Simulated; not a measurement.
**Ga: stress in a strained cell**

Aim: deform Ga (equal xy, yz and zx engineering shear strains of +3 %) and compute stress, forces and field gradients with LAPW, PAW and all-electron datasets made for the crystal.

Method: DFT PBEsol, scalar-relativistic.

## 1. The starting structure

Symmetry: C2/c, No. 15, monoclinic system. Conventional cell: a = 2.766 Å, b = 8.053 Å, c = 3.332 Å, α = 90.00°, β = 92.02°, γ = 90.00°. Around Ga (site symmetry 2) lie 8 Ga at 2.69 to 2.92 Å.

Coordinates:

```xyz
2
Lattice="1.3830 -4.0265 0.0000 1.3830 4.0265 0.0000 -0.1174 0.0000 3.3299" Properties=species:S:1:pos:R:3 pbc="T T T"
Ga    1.3536   -2.9716    0.8325
Ga    1.2949    2.9716    2.4974
```

Atoms are numbered in the order of the input: Ga1, Ga2.

## 2. The deformed structure

Space group C2/c before, P-1 after.

## 3. Full-potential LAPW

input.yaml

```yaml
crystal:
  lattice:
    - [1.3226025, -4.005755, -0.0396525]
    - [1.4433975, 4.047245, 0.0811425]
    - [-0.06750105, 0.0481872, 3.32816825]
  atoms:
    - { symbol: Ga, position: [0.869, 0.131, 0.25] }
    - { symbol: Ga, position: [0.131, 0.869, 0.75] }
kpoints:
  mp_grid: { grid: [14, 14, 11] }
  band_path:
    path:
      - [0.0, 0.0, 0.0]
      - [0.0, 0.0, 0.5]
      - [0.0, -0.5, 0.0]
      - [0.0, 0.0, 0.0]
      - [0.5, -0.5, 0.0]
      - [0.5, 0.0, -0.5]
      - [0.0, 0.0, 0.0]
      - [0.5, 0.0, 0.0]
      - [0.5, -0.5, -0.5]
    npoints: 5
scf:
  occupations: { method: fermi_dirac, width: 0.03 }
hamiltonian:
  xc: pbesol
  pseudopotentials: { kind: all_electron, lapw: { basis_error: 0.0005 } }
output:
  forces: true
  stress: true
  eigenvalues: true
```

Command:

```console
dft run input.yaml --threads 1 --pin off --max-ram 3072MiB --backend cpu --events-out ev --progress --plain --runs-dir out
```

Output, cut to the lines that bear on the results:

```text
LAPW: plane waves up to 8.676 Å⁻¹, error target 5.0e-4 eV per atom; small_component_spin mean_spin; Ga in spheres of 1.325 Å, 21 of its electrons in bands, Dirac shells []
[...]
Pseudopotentials: kind: all_electron
Pseudopotential: Ga, LAPW, valence charge 21, Koelling and Harmon's equation, gaussian nucleus
Functional definition: PBEsol
[...]
Crystal: 2 atoms, lattice volume = 37.062 Å³
Basis set: ecut = 286.7677818695506 eV, 401 PW (Γ), FFT grids on a1+a2, −a1, a3, exchange–correlation at level 2
Bands: 26, of which v1, the nominal top of the filled ones, is band 21 counted from 1 (20 counted from 0)
Symmetry: 2 space group operations
Space group: P-1 (ITA 2), of the structure as read, at distance tolerance 3.3e-5 Å
k-points: 1080 of 2156
[...]
SCF iter   1: F=—  HF=-105720.135504 eV  |F-HF|=—  |Δ(HF+E_count)|=         —  Δρ=1.31e-2  dr2=4.02e-2  ethr=9.54e-5  ⟨swp⟩=3.0  Hψ=187821  notcnv=0
[...]
SCF iter   7: F=-105720.053938 eV  HF=-105720.053938 eV  |F-HF|=3.06e-8  |Δ(HF+E_count)|=   3.18e-7  Δρ=1.45e-5  dr2=9.75e-8  ethr=7.41e-9  ⟨swp⟩=2.0  Hψ=78941  notcnv=0
[...]
NSCF: frozen V_eff on 41 k-points
SCF converged after 7 iterations
Free energy (F): -105720.053938 eV
[...]
E sigma→0 (E₀):  -105720.052747 eV
Entropy (-TS):   -0.002382 eV (-1.191 meV/atom)
Fermi energy:    11.832609 eV
[...]
--- Forces (eV/Å), atoms counted from 1 ---
  atom   1  Ga     0.00846246     0.17649063    -0.02889001
  atom   2  Ga    -0.00846246    -0.17649063     0.02889001
[...]
--- Stress (GPa, compression-positive) ---
       -1.713120      -0.813942       0.163130
       -0.813942      -1.271403      -1.090787
        0.163130      -1.090787      -1.917268
  P = ⅓ Tr σ = -1.6339 GPa (-16.339 kbar)
--- Band table (eV; the first three rows and the last of 1080) ---
  k-point 0: bands = ["-131.5388", "-131.5379", "-82.4541", "-82.4496", "-82.4348", "-82.4327", "-82.4326", "-82.4266", "-3.2573", "-3.2458", "-3.2085", "-3.1871", "-2.9111", "-2.9051", "-2.8802", "-2.8742", "-2.8613", "-2.7242", "0.6045", "9.7462", "10.2323", "13.4885", "17.2697", [...]
[...]
```

Run time: 3.5 min. Hardware: 1 thread of Arm Neoverse V1, shared host; peak memory 2.2 GiB.

Result: pressure -1.63 GPa; no gap; largest force 0.179 eV/Å.

## 4. Frozen-core PAW

input.yaml

```yaml
crystal:
  lattice:
    - [1.3226025, -4.005755, -0.0396525]
    - [1.4433975, 4.047245, 0.0811425]
    - [-0.06750105, 0.0481872, 3.32816825]
  atoms:
    - { symbol: Ga, position: [0.869, 0.131, 0.25] }
    - { symbol: Ga, position: [0.131, 0.869, 0.75] }
kpoints:
  mp_grid: { grid: [14, 14, 11] }
scf:
  occupations: { method: fermi_dirac, width: 0.03 }
hamiltonian:
  xc: pbesol
  pseudopotentials: { kind: paw }
output:
  forces: true
  stress: true
  eigenvalues: true
  efg: { contact_densities: true }
```

Command:

```console
dft run input.yaml --threads 1 --pin off --max-ram 3072MiB --backend cpu --events-out ev --progress --plain --runs-dir out
```

Output, cut to the lines that bear on the results:

```text
[...]
Pseudopotentials: kind: paw
Pseudopotential: Ga, paw, valence charge 13, recommended cutoff 420 eV (normal)
[... 1 set-up line as earlier in the session ...]
[...]
Crystal: 2 atoms, lattice volume = 37.062 Å³
Basis set: ecut = 420 eV, 725 PW (Γ), exchange–correlation on 60×60×48 points (8 copies of the dense FFT grid, shifted against one another)
Bands: 17, of which v1, the nominal top of the filled ones, is band 13 counted from 1 (12 counted from 0)
[... 2 set-up lines as earlier in the session ...]
k-points: 1080 of 2156
[...]
SCF iter   1: F=—  HF=-7486.367189 eV  |F-HF|=—  |Δ(HF+E_count)|=         —  Δρ=2.19e-3  dr2=1.39e-3  ethr=1.77e-3  ⟨swp⟩=5.9  Hψ=87968  notcnv=0
[...]
  atom   1  Ga     0.00839212     0.17708811    -0.02906835
  atom   2  Ga    -0.00839212    -0.17708811     0.02906835
[...]
--- Stress (GPa, compression-positive) ---
       -1.744354      -0.811840       0.163048
       -0.811840      -1.300041      -1.089961
        0.163048      -1.089960      -1.949147
  P = ⅓ Tr σ = -1.6645 GPa (-16.645 kbar)
--- PAW observables at the nuclei: V_zz in 10²¹ V/m², potentials from the cell's mean, atoms counted from 1 ---
  atom   1  Ga V_zz =    +2.782070   η = 0.5192   by run symmetry: allowed
            electrostatic potential = -4133.104837 V   contact ρ = 187069.774413 e/Å³
  atom   2  Ga V_zz =    +2.782070   η = 0.5192   by run symmetry: allowed
            electrostatic potential = -4133.104837 V   contact ρ = 187069.774413 e/Å³
--- Band table (eV; the first three rows and the last of 1080) ---
  k-point 0: bands = ["-5.3622", "-5.3509", "-5.3132", "-5.2913", "-5.0159", "-5.0102", "-4.9848", "-4.9796", "-4.9665", "-4.8297", "-1.4914", "7.6495", "8.1345", "11.3906", "15.1726", "19.3562", "19.5603"]
[...]
```

Wall time 34 s (1 thread of Arm Neoverse V1, shared host); peak memory 0.78 GiB.

This run gives: pressure -1.66 GPa; no gap; largest force 0.180 eV/Å; Vzz Ga1 2.78 (η = 0.52) (10²¹ V/m²).

## 5. Datasets made for this crystal

input.yaml: that of step 4 with these lines changed.

```diff
@@ -14,3 +14,3 @@
   xc: pbesol
-  pseudopotentials: { kind: paw }
+  pseudopotentials: { kind: all_electron, datasets: crystal }
 output:
```

Command:

```console
dft run input.yaml --threads 1 --pin off --max-ram 3072MiB --backend cpu --events-out ev --progress --plain --runs-dir out
```

Output, cut to the lines that bear on the results:

```text
[...]
[... 1 set-up line as earlier in the session ...]
Pseudopotential: Ga, paw, valence charge 13, recommended cutoff 260 eV (normal), Koelling and Harmon's equation, gaussian nucleus
[... 1 set-up line as earlier in the session ...]
[...]
Crystal: 2 atoms, lattice volume = 37.062 Å³
Basis set: ecut = 260 eV, 369 PW (Γ), exchange–correlation on 48×48×36 points (8 copies of the dense FFT grid, shifted against one another)
Bands: 17, of which v1, the nominal top of the filled ones, is band 13 counted from 1 (12 counted from 0)
[... 2 set-up lines as earlier in the session ...]
k-points: 1080 of 2156
[...]
SCF iter   1: F=—  HF=-105720.058089 eV  |F-HF|=—  |Δ(HF+E_count)|=         —  Δρ=2.07e-2  dr2=1.58e-1  ethr=6.35e-4  ⟨swp⟩=3.5  Hψ=94297  notcnv=0
[...]
--- Forces (eV/Å), atoms counted from 1 ---
  atom   1  Ga     0.00850340     0.17638635    -0.02890698
  atom   2  Ga    -0.00850340    -0.17638635     0.02890698
[...]
--- Stress (GPa, compression-positive) ---
       -1.712807      -0.814164       0.163194
       -0.814164      -1.270335      -1.091500
        0.163194      -1.091500      -1.916601
  P = ⅓ Tr σ = -1.6332 GPa (-16.332 kbar)
--- PAW observables at the nuclei: V_zz in 10²¹ V/m², potentials from the cell's mean, atoms counted from 1 ---
  atom   1  Ga V_zz =    +2.804763   η = 0.5151   by run symmetry: allowed
            electrostatic potential = -4131.474386 V   contact ρ = 187137.786759 e/Å³
  atom   2  Ga V_zz =    +2.804763   η = 0.5151   by run symmetry: allowed
            electrostatic potential = -4131.474386 V   contact ρ = 187137.786759 e/Å³
--- Band table (eV; the first three rows and the last of 1080) ---
  k-point 0: bands = ["-3.2573", "-3.2454", "-3.2086", "-3.1875", "-2.9114", "-2.9050", "-2.8806", "-2.8741", "-2.8612", "-2.7241", "0.6046", "9.7462", "10.2322", "13.4886", "17.2698", "21.4603"]
[...]
```

It took 1.8 min on 1 thread of Arm Neoverse V1, shared host; peak memory 1.5 GiB.

Read from it: pressure -1.63 GPa; no gap; largest force 0.179 eV/Å; Vzz Ga1 2.80 (η = 0.52) (10²¹ V/m²).

## 6. Side by side

Stress (GPa, compression positive):

```csv
method,xx,yy,zz,yz,xz,xy
LAPW,-1.71,-1.27,-1.92,-1.09,0.16,-0.81
PAW,-1.74,-1.30,-1.95,-1.09,0.16,-0.81
crystal datasets,-1.71,-1.27,-1.92,-1.09,0.16,-0.81
```

Forces (eV/Å):

```csv
atom,LAPW x,LAPW y,LAPW z,PAW x,PAW y,PAW z,crystal datasets x,crystal datasets y,crystal datasets z
Ga1,0.008,0.176,-0.029,0.008,0.177,-0.029,0.009,0.176,-0.029
Ga2,-0.008,-0.176,0.029,-0.008,-0.177,0.029,-0.009,-0.176,0.029
```

| method | pressure (GPa) | largest force (eV/Å) | Vzz Ga1 (10²¹ V/m²) | SCF cycles, all passes |
| --- | --- | --- | --- | --- |
| LAPW | -1.63 | 0.179 | – | 7 |
| PAW | -1.66 | 0.180 | 2.78 | 6 |
| crystal datasets | -1.63 | 0.179 | 2.80 | 8 |

## 7. Results

| quantity | value |
| --- | --- |
| pressure | LAPW -1.63, PAW -1.66, crystal datasets -1.63 GPa |
| largest shear or deviatoric stress (LAPW) | 1.09 GPa |

The largest part of the stress beyond the pressure is 1.09 GPa in size, in the yz component; the atoms are carried along and not relaxed. No run of the undeformed cell stands beside it, so the pressure holds what the given cell had before the change. PAW: stress within 0.03 GPa of LAPW, forces within 1 meV/Å. Crystal datasets: stress within 0.01 GPa of LAPW, forces within 1 meV/Å.
